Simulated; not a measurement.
**Si: random displacements**

This session takes Si and sets out to see what random moves of the atoms cost.

Method: DFT LDA, scalar-relativistic, plane waves, PAW.

1 further run of the same task is left out (set aside as unsound or not needed). Runs told in other sessions of the task aren't counted.

### Step 1. The structure to begin with

The structure is orthorhombic, space group Fmmm (No. 69). Conventional cell: a = 4.869 Å, b = 5.328 Å, c = 9.104 Å, α = 90.00°, β = 90.00°, γ = 90.00°. Around Si (site symmetry m2m) lie 8 Si at 2.44 to 2.88 Å. Around Si (site symmetry mm2) lie 8 Si at 2.47 to 2.78 Å.

Structure file:

```xyz
8
Lattice="4.5521 -2.4347 0.0000 4.5521 2.4347 0.0000 0.0000 0.0000 5.3276" Properties=species:S:1:pos:R:3 pbc="T T T"
Si    4.5521    0.0000    4.1050
Si    4.5521    0.0000    1.2227
Si    4.5521   -2.4347    1.4412
Si    4.5521    2.4347    3.8865
Si    6.6117    0.0000    2.6638
Si    2.0595    0.0000    0.0000
Si    2.4926    0.0000    2.6638
Si    7.0447    0.0000    0.0000
```

It goes back to an entry of the Materials Project, which need not be the stable form.

This cell was relaxed beforehand with the same method: volume 14.76 Å³/atom, gap on the mesh none (metal).

### Step 2. Zero of energy

The reference gives a free energy of -4867.4789 eV, pressure -0.07 GPa, largest force 0.011 eV/Å and gap on the mesh none (metal). It was computed beforehand with the settings of the runs below.

### Step 3. Setting up random displacements

All atoms are moved at random with no net shift, in some cells together with a random strain.

### Step 4. At rms move = 0.172 Å

input.yaml

```yaml
crystal:
  lattice:
    - [4.5314161146, -2.4162491989, -0.0618176446]
    - [4.5755508213, 2.4987672538, -0.0715977112]
    - [-0.0780721323, -0.0107004187, 5.4576832028]
  atoms:
    - { symbol: Si, position: [0.4987878755, 0.4923353897, 0.7537752844] }
    - { symbol: Si, position: [0.5078889884, 0.5107666692, 0.2304525454] }
    - { symbol: Si, position: [1.0064692962, 0.0104745029, 0.2440704077] }
    - { symbol: Si, position: [0.0067910235, 0.9880818509, 0.7294923947] }
    - { symbol: Si, position: [0.7033993128, 0.7429781146, 0.482493905] }
    - { symbol: Si, position: [0.2319300545, 0.2475176336, 0.0234168782] }
    - { symbol: Si, position: [0.323803499, 0.2262534289, 0.5169225817] }
    - { symbol: Si, position: [0.72092995, 0.7815924101, 0.0193760028] }
basis:
  ecutwfc: 420
kpoints:
  mp_grid: { grid: [10, 10, 8] }
hamiltonian:
  xc: lda
scf:
  occupations: { method: gaussian, width: 0.15 }
output:
  forces: true
  stress: true
  eigenvalues: true
  write_density: true
  write_potential: true
  elf: true
  volumetric_format: npy
```

Run with:

```bash
$ dft run input.yaml --threads 2 --pin off --max-ram 5120MiB --backend cpu --events-out ev --progress --plain --runs-dir out
```

The log of the run, shortened:

```text
Warning: RAYON_NUM_THREADS=2 ignored (pool sized by the plan → 2); use --threads N
[...]
Pseudopotentials: kind: paw
Pseudopotential: Si, paw, valence charge 4, recommended cutoff 420 eV (normal), Si.paw
Functional definition: SPW92
[...]
Crystal: 8 atoms, lattice volume = 122.109 Å³
Basis set: ecut = 420 eV, 2391 PW (Γ)
Bands: 24, of which v1, the nominal top of the filled ones, is band 16 counted from 1 (15 counted from 0)
Symmetry: 1 space group operations
Space group: P1 (ITA 1), of the structure as read, at distance tolerance 5.0e-5 Å
k-points: 404 of 800 (time reversal used)
[...]
SCF iter   1: F=—  HF=-4866.637258 eV  |F-HF|=—  |Δ(HF+E_count)|=         —  Δρ=4.83e-3  dr2=2.62e-2  ethr=1.77e-3  ⟨swp⟩=7.8  Hψ=58918  notcnv=0
[...]
SCF iter   6: F=-4866.627594 eV  HF=-4866.627594 eV  |F-HF|=1.15e-9  |Δ(HF+E_count)|=   9.17e-9  Δρ=1.58e-6  dr2=3.56e-9  ethr=3.13e-10  ⟨swp⟩=12.1  Hψ=67154  notcnv=0
[...]
SCF converged after 6 iterations
Free energy (F): -4866.627594 eV
[...]
E sigma→0 (E₀):  -4866.611248 eV
Entropy (-TS):   -0.032691 eV (-4.086 meV/atom)
Fermi energy:    9.483525 eV
[...]
--- Forces (eV/Å), atoms counted from 1 ---
  atom   1  Si     0.49320271    -0.04894963     0.34511513
  atom   2  Si    -1.06406771    -0.06164819    -0.33452530
  atom   3  Si    -0.47903764     0.02895251     0.36722359
  atom   4  Si     0.05435535     0.23870593    -0.16243359
  atom   5  Si     0.43688035    -2.41476939     0.68436870
  atom   6  Si     0.02202368     0.61665995    -0.39049562
  atom   7  Si    -0.27459700     2.66493846    -0.14961811
  atom   8  Si     0.81124501    -1.02388937    -0.35962968
[...]
--- Stress (GPa, compression-positive) ---
       -1.339504      -0.412433       1.544192
       -0.412433       3.360119       0.629703
        1.544192       0.629703      -3.990582
  P = ⅓ Tr σ = -0.6567 GPa (-6.567 kbar)
--- Band table (eV; the first three rows and the last of 404) ---
  k-point 0: bands = ["-4.3579", "0.1156", "0.5217", "1.9250", "2.1636", "2.5419", "3.1732", "4.0707", "4.5073", "6.2335", "6.5143", "6.8046", "6.8593", "7.0296", "7.1670", "7.6632", "7.7111", "7.9564", "8.2328", "11.0271", "11.1329", "13.4753", "15.1028", "15.1392"]
[...]
```

Wall time 55 s (2 threads of Oxide Virtual Turin-like (Zen 5), shared host); peak memory 1.1 GiB.

Density in a lattice plane of the grid's cell (edges 5.14 and 5.46 Å, at 0.010 of the third edge), which holds Si.

Ten even steps from ' ' (0.05 e/Å³) to '@' (0.68 e/Å³):
```
--------::::----==++++**++==--::::::::::::--
======----::::::----====----::::::::::----==
==++++==--::::::::::::::::::......::--======
::--==++==::::....................::======--
  ..--====::::....................--====--..
  ..--====::::......::::........::--====--..
----====--::::::::--------::::..::::--====--
++++====--::::----++++**++==--::::::--==++++
++====--::::::--++**%%%%##**==::::::::--====
====--::::::::--++##@@@@%%**==--::..::::--==
====----::::::--==**%%%%##++==::....::::--==
++++==--::::::::--==++**++==--::....::--==++
========--::::::::--------::::....::--======
..::--====--::....::::::::........::--====::
    ::====--::..................::--====--..
....--++++--::::::::::::::::::::::--==++==::
--==++++==------------------::::::--==++++==
==++++====------====++++++==----::----======
====----------==++**####**++==--::::::------
------::::----==++**####**++==--::::::::::::
```
Columns run along the first of these edges and rows up along the second, over one cell in 22 and 20 even steps from the bottom left corner. Atoms in the plane (fractional): Si at (0.01, 0.24), Si at (0.01, 0.73).

ELF in the same plane.

Values, 12 rows by 12 columns:
```
0.63 0.61 0.51 0.42 0.49 0.70 0.77 0.65 0.46 0.39 0.48 0.59
0.46 0.62 0.65 0.41 0.29 0.31 0.33 0.28 0.25 0.40 0.65 0.59
0.52 0.39 0.64 0.42 0.21 0.17 0.15 0.13 0.17 0.42 0.64 0.38
0.39 0.47 0.61 0.39 0.33 0.44 0.49 0.37 0.24 0.37 0.62 0.43
0.76 0.71 0.52 0.37 0.54 0.78 0.86 0.75 0.43 0.30 0.53 0.71
0.77 0.66 0.40 0.36 0.62 0.87 0.94 0.86 0.54 0.26 0.37 0.66
0.80 0.72 0.48 0.32 0.48 0.76 0.85 0.74 0.41 0.23 0.41 0.70
0.45 0.49 0.57 0.34 0.26 0.37 0.45 0.36 0.22 0.28 0.56 0.55
0.58 0.32 0.59 0.43 0.21 0.17 0.19 0.19 0.21 0.41 0.64 0.37
0.33 0.50 0.70 0.51 0.36 0.41 0.48 0.41 0.36 0.49 0.70 0.53
0.61 0.66 0.63 0.51 0.54 0.76 0.84 0.72 0.52 0.49 0.59 0.64
0.49 0.48 0.45 0.46 0.61 0.85 0.91 0.81 0.57 0.44 0.40 0.45
```
Columns run along the first of these edges and rows up along the second, over one cell in 12 and 12 even steps from the bottom left corner. Atoms in the plane (fractional): Si at (0.01, 0.24), Si at (0.01, 0.73).

Both are smooth fields of the valence electrons: close to the nuclei they are not physical.

Maxima of ELF outside the ion cores: 0.94 on the Si–Si line, 1.0 Å from Si.

### Step 5. rms move = 0.375 Å

input.yaml

```yaml
crystal:
  lattice:
    - [4.5607090178, -2.3111652316, -0.0697570492]
    - [4.7579961057, 2.6800301897, 0.0182132558]
    - [-0.0301624489, 0.0962487409, 5.3763225396]
  atoms:
    - { symbol: Si, position: [0.4508414976, 0.5589317716, 0.8396021346] }
    - { symbol: Si, position: [0.5622528331, 0.41269708, 0.1972017141] }
    - { symbol: Si, position: [1.0074289103, -0.064390323, 0.2278220151] }
    - { symbol: Si, position: [-0.0139670291, 0.9878328948, 0.7367868794] }
    - { symbol: Si, position: [0.7619212098, 0.6873421588, 0.489092078] }
    - { symbol: Si, position: [0.2721567649, 0.2379718263, -0.0286661388] }
    - { symbol: Si, position: [0.1607483942, 0.4083361151, 0.4940126617] }
    - { symbol: Si, position: [0.7986174193, 0.7712784765, 0.044148656] }
basis:
  ecutwfc: 420
kpoints:
  mp_grid: { grid: [10, 10, 8] }
hamiltonian:
  xc: lda
scf:
  occupations: { method: gaussian, width: 0.15 }
output:
  forces: true
  stress: true
  eigenvalues: true
```

Run with:

```bash
$ dft run input.yaml --threads 2 --pin off --max-ram 5120MiB --backend cpu --events-out ev --progress --plain --runs-dir out
```

The log of the run, shortened:

```text
Warning: RAYON_NUM_THREADS=2 ignored (pool sized by the plan → 2); use --threads N
[...]
[... 3 set-up lines as earlier in the session ...]
[...]
Crystal: 8 atoms, lattice volume = 124.790 Å³
Basis set: ecut = 420 eV, 2437 PW (Γ)
Bands: 24, of which v1, the nominal top of the filled ones, is band 16 counted from 1 (15 counted from 0)
[... 2 set-up lines as earlier in the session ...]
k-points: 404 of 800 (time reversal used)
[...]
SCF iter   1: F=—  HF=-4860.014740 eV  |F-HF|=—  |Δ(HF+E_count)|=         —  Δρ=5.04e-3  dr2=2.68e-2  ethr=1.77e-3  ⟨swp⟩=7.1  Hψ=58466  notcnv=0
[...]
SCF iter   6: F=-4860.005286 eV  HF=-4860.005286 eV  |F-HF|=1.36e-8  |Δ(HF+E_count)|=  1.09e-11  Δρ=4.66e-6  dr2=3.44e-8  ethr=3.13e-10  ⟨swp⟩=9.1  Hψ=47806  notcnv=0
[...]
SCF converged after 6 iterations
Free energy (F): -4860.005286 eV
[...]
E sigma→0 (E₀):  -4859.988018 eV
Entropy (-TS):   -0.034535 eV (-4.317 meV/atom)
Fermi energy:    9.058003 eV
[...]
--- Forces (eV/Å), atoms counted from 1 ---
  atom   1  Si     1.10979158    -0.02132057    -5.35596096
  atom   2  Si    -0.12607045    -0.36413254     5.51346974
  atom   3  Si     5.92377814    -0.65684707     3.86091297
  atom   4  Si     0.29030117     1.22364143    -1.10639246
  atom   5  Si    -5.48438296    17.21122328     0.43716209
  atom   6  Si    -1.20332990     0.20339569    -0.35013252
  atom   7  Si     5.27465080   -17.89566153     0.38185640
  atom   8  Si    -5.78471086     0.29967692    -3.38096404
[...]
--- Stress (GPa, compression-positive) ---
       12.074659     -13.179533       6.007266
      -13.179532      37.907470      -5.318090
        6.007266      -5.318090       9.023951
  P = ⅓ Tr σ = 19.6687 GPa (196.687 kbar)
--- Band table (eV; the first three rows and the last of 404) ---
[... band rows left out ...]
[...]
```

It took 42 s on 2 threads of Oxide Virtual Turin-like (Zen 5), shared host; peak memory 1.2 GiB.

### Step 6. Point rms move = 0.246 Å

input.yaml

```yaml
crystal:
  lattice:
    - [4.4519506844, -2.3159620407, -0.0263661601]
    - [4.5576475675, 2.513582051, 0.0749922089]
    - [0.0284550402, 0.1108966872, 5.6029962034]
  atoms:
    - { symbol: Si, position: [0.5069598082, 0.5450869371, 0.7829526853] }
    - { symbol: Si, position: [0.5228190038, 0.4698154472, 0.2689767166] }
    - { symbol: Si, position: [1.0695596995, -0.0798754408, 0.2236106197] }
    - { symbol: Si, position: [-0.0065615836, 1.0132966587, 0.716696456] }
    - { symbol: Si, position: [0.6732962323, 0.7615823522, 0.4958876467] }
    - { symbol: Si, position: [0.1739403767, 0.2666547276, -0.0040993908] }
    - { symbol: Si, position: [0.2938008013, 0.2763553524, 0.5061835536] }
    - { symbol: Si, position: [0.7661856617, 0.7470839655, 0.0097917129] }
basis:
  ecutwfc: 420
kpoints:
  mp_grid: { grid: [10, 10, 8] }
hamiltonian:
  xc: lda
scf:
  occupations: { method: gaussian, width: 0.15 }
output:
  forces: true
  stress: true
  eigenvalues: true
```

Run with:

```bash
$ dft run input.yaml --threads 2 --pin off --max-ram 5120MiB --backend cpu --events-out ev --progress --plain --runs-dir out
```

The log of the run, shortened:

```text
[...]
SCF converged after 6 iterations
Free energy (F): -4865.841709 eV
[...]
E sigma→0 (E₀):  -4865.825035 eV
Entropy (-TS):   -0.033347 eV (-4.168 meV/atom)
Fermi energy:    9.531931 eV
[...]
--- Forces (eV/Å), atoms counted from 1 ---
  atom   1  Si    -1.14227797    -0.55477258     0.36037038
  atom   2  Si     0.27254237    -1.99273079    -0.78710987
  atom   3  Si     0.13175547     2.93065137     0.18333047
  atom   4  Si    -0.40854101     0.31301764    -0.10807597
  atom   5  Si     0.83511018    -1.72608396    -0.40447142
  atom   6  Si    -0.16592176    -2.78533494    -0.11042374
  atom   7  Si    -0.59611715     1.45824970     0.68563844
  atom   8  Si     1.07345661     2.35700035     0.18072933
[...]
--- Stress (GPa, compression-positive) ---
        1.387099      -1.994259      -0.737135
       -1.994259      10.660890      -2.209090
       -0.737135      -2.209090      -4.668430
  P = ⅓ Tr σ = 2.4599 GPa (24.599 kbar)
--- Band table (eV; the first three rows and the last of 404) ---
  k-point 0: bands = ["-4.3813", "-0.1218", "0.0426", "2.1525", "2.3031", "2.9322", "3.2734", "4.1076", "4.6083", "6.3559", "6.5978", "6.6875", "6.9796", "7.1687", "7.3929", "7.5578", "7.6398", "7.9660", "8.3646", "10.4542", "10.7422", "12.9353", "14.4454", "15.6451"]
[...]
```

Wall time 51 s (2 threads of Oxide Virtual Turin-like (Zen 5), shared host); peak memory 1.2 GiB.

### Step 7. At rms move = 0.054 Å

input.yaml

```yaml
crystal:
  lattice:
    - [4.5521371177, -2.4347064048, 0.0]
    - [4.5521371177, 2.4347064048, 0.0]
    - [0.0, 0.0, 5.3276483681]
  atoms:
    - { symbol: Si, position: [0.4931060497, 0.510805125, 0.7658163457] }
    - { symbol: Si, position: [0.4926546615, 0.5011807023, 0.2308490056] }
    - { symbol: Si, position: [1.0080724724, -0.0064476529, 0.269893336] }
    - { symbol: Si, position: [-0.0149686246, 1.0145699329, 0.734050919] }
    - { symbol: Si, position: [0.7353750124, 0.715859506, 0.5081849869] }
    - { symbol: Si, position: [0.2199721302, 0.2298815111, 0.0034387283] }
    - { symbol: Si, position: [0.2858004398, 0.2626760279, 0.4890651749] }
    - { symbol: Si, position: [0.7799878588, 0.7714748477, -0.0012984964] }
basis:
  ecutwfc: 420
kpoints:
  mp_grid: { grid: [10, 10, 8] }
hamiltonian:
  xc: lda
scf:
  occupations: { method: gaussian, width: 0.15 }
output:
  forces: true
  stress: true
  eigenvalues: true
```

Run with:

```bash
$ dft run input.yaml --threads 2 --pin off --max-ram 5120MiB --backend cpu --events-out ev --progress --plain --runs-dir out
```

The log of the run, shortened:

```text
Warning: RAYON_NUM_THREADS=2 ignored (pool sized by the plan → 2); use --threads N
[...]
[... 3 set-up lines as earlier in the session ...]
[...]
Crystal: 8 atoms, lattice volume = 118.094 Å³
Basis set: ecut = 420 eV, 2323 PW (Γ)
Bands: 24, of which v1, the nominal top of the filled ones, is band 16 counted from 1 (15 counted from 0)
[... 1 set-up line as earlier in the session ...]
Space group: P1 (ITA 1), of the structure as read, at distance tolerance 4.9e-5 Å
k-points: 404 of 800 (time reversal used)
[...]
SCF iter   1: F=—  HF=-4867.431292 eV  |F-HF|=—  |Δ(HF+E_count)|=         —  Δρ=5.02e-3  dr2=2.66e-2  ethr=1.77e-3  ⟨swp⟩=8.0  Hψ=58885  notcnv=0
[...]
SCF iter   6: F=-4867.420331 eV  HF=-4867.420331 eV  |F-HF|=5.09e-10  |Δ(HF+E_count)|=   8.64e-9  Δρ=9.92e-7  dr2=1.13e-9  ethr=2.90e-10  ⟨swp⟩=6.8  Hψ=47487  notcnv=0
[...]
SCF converged after 6 iterations
Free energy (F): -4867.420331 eV
[...]
E sigma→0 (E₀):  -4867.406114 eV
Entropy (-TS):   -0.028435 eV (-3.554 meV/atom)
Fermi energy:    9.918339 eV
[...]
--- Forces (eV/Å), atoms counted from 1 ---
  atom   1  Si    -0.19633214     0.08838606     0.19888577
  atom   2  Si     0.26002779    -0.36736530    -0.17939678
  atom   3  Si    -0.02913802     0.39684722     0.16669746
  atom   4  Si     0.01637916    -0.32689755    -0.19710847
  atom   5  Si     0.06811087     0.06523125    -0.19730177
  atom   6  Si     0.08915061    -0.27736880    -0.09498438
  atom   7  Si    -0.08420577     0.14707265     0.25742545
  atom   8  Si    -0.12399238     0.27409560     0.04577090
[...]
--- Stress (GPa, compression-positive) ---
        0.780964      -0.012499      -0.470788
       -0.012499       0.241270      -0.080152
       -0.470788      -0.080152      -0.336339
  P = ⅓ Tr σ = 0.2286 GPa (2.286 kbar)
--- Band table (eV; the first three rows and the last of 404) ---
[... band rows left out ...]
[...]
```

It took 38 s on 2 threads of Oxide Virtual Turin-like (Zen 5), shared host; peak memory 1.1 GiB.

### Step 8. rms move = 0.074 Å

input.yaml

```yaml
crystal:
  lattice:
    - [4.5521371177, -2.4347064048, 0.0]
    - [4.5521371177, 2.4347064048, 0.0]
    - [0.0, 0.0, 5.3276483681]
  atoms:
    - { symbol: Si, position: [0.489160853, 0.5096107239, 0.7719989236] }
    - { symbol: Si, position: [0.5011457117, 0.4958767722, 0.2380064695] }
    - { symbol: Si, position: [1.0026722824, -0.0061656707, 0.2625781928] }
    - { symbol: Si, position: [0.0053117718, 0.9954565923, 0.7196797106] }
    - { symbol: Si, position: [0.7187535553, 0.7222555213, 0.4943827415] }
    - { symbol: Si, position: [0.2348462387, 0.2248110318, -0.0106634224] }
    - { symbol: Si, position: [0.2825342631, 0.2596506604, 0.5094149574] }
    - { symbol: Si, position: [0.7655753239, 0.7985043688, 0.014602427] }
basis:
  ecutwfc: 420
kpoints:
  mp_grid: { grid: [10, 10, 8] }
hamiltonian:
  xc: lda
scf:
  occupations: { method: gaussian, width: 0.15 }
output:
  forces: true
  stress: true
  eigenvalues: true
```

Run with:

```bash
$ dft run input.yaml --threads 2 --pin off --max-ram 5120MiB --backend cpu --events-out ev --progress --plain --runs-dir out
```

The log of the run, shortened:

```text
Warning: RAYON_NUM_THREADS=2 ignored (pool sized by the plan → 2); use --threads N
[...]
[... 3 set-up lines as earlier in the session ...]
[...]
Crystal: 8 atoms, lattice volume = 118.094 Å³
Basis set: ecut = 420 eV, 2323 PW (Γ)
Bands: 24, of which v1, the nominal top of the filled ones, is band 16 counted from 1 (15 counted from 0)
[... 2 set-up lines as earlier in the session ...]
k-points: 404 of 800 (time reversal used)
[...]
SCF iter   1: F=—  HF=-4867.347223 eV  |F-HF|=—  |Δ(HF+E_count)|=         —  Δρ=5.05e-3  dr2=2.69e-2  ethr=1.77e-3  ⟨swp⟩=7.9  Hψ=59018  notcnv=0
[...]
SCF iter   6: F=-4867.336390 eV  HF=-4867.336390 eV  |F-HF|=3.34e-10  |Δ(HF+E_count)|=   1.10e-8  Δρ=9.36e-7  dr2=9.52e-10  ethr=2.86e-10  ⟨swp⟩=6.9  Hψ=47706  notcnv=0
[...]
SCF converged after 6 iterations
Free energy (F): -4867.336390 eV
[...]
E sigma→0 (E₀):  -4867.321981 eV
Entropy (-TS):   -0.028818 eV (-3.602 meV/atom)
Fermi energy:    9.917219 eV
[...]
--- Forces (eV/Å), atoms counted from 1 ---
  atom   1  Si     0.05456096    -0.53493064     0.20249698
  atom   2  Si    -0.15163177    -0.02675556    -0.34960025
  atom   3  Si     0.55470457     0.08349066     0.20210710
  atom   4  Si    -0.08821012     0.47652011     0.14068906
  atom   5  Si     0.29064788    -0.38865094     0.14196485
  atom   6  Si    -0.24950567     0.61309456     0.18983411
  atom   7  Si     0.10575734     0.46913256    -0.13985393
  atom   8  Si    -0.51631970    -0.69189818    -0.38759292
[...]
--- Stress (GPa, compression-positive) ---
        1.311281      -0.025087       0.733211
       -0.025087       0.822490      -0.046097
        0.733211      -0.046097       0.362741
  P = ⅓ Tr σ = 0.8322 GPa (8.322 kbar)
--- Band table (eV; the first three rows and the last of 404) ---
[... band rows left out ...]
[...]
```

Run time: 42 s. Hardware: 2 threads of Oxide Virtual Turin-like (Zen 5), shared host; peak memory 1.1 GiB.

### Step 9. All points together

Collected from the runs (energy zero: the undisturbed cell):

```
rms move (Å)  ΔE (meV/atom)  largest force (eV/Å)  shortest distance (Å)  pressure (GPa)
       0.000            0.0                  0.01                   2.44            -0.1
       0.054            7.3                  0.48                   2.39             0.2
       0.074           17.8                  0.95                   2.37             0.8
       0.172          106.4                  2.68                   2.19            -0.7
       0.246          204.6                  2.94                   2.19             2.5
       0.375          934.2                 18.66                   1.74            19.7
```

### Step 10. Results

| quantity | value |
| --- | --- |
| costliest cell | 934.2 meV/atom at an rms move of 0.375 Å |

The cost runs from 7.3 to 934.2 meV/atom. Energy over the square of the rms move lies between 2.5 and 6.6 eV/Å² per atom; a harmonic solid under isotropic random moves would keep it roughly constant, while strain and close contacts change it. Where forces pass 15 eV/Å atoms stand far too close, the PAW spheres overlap strongly and those numbers are rough.
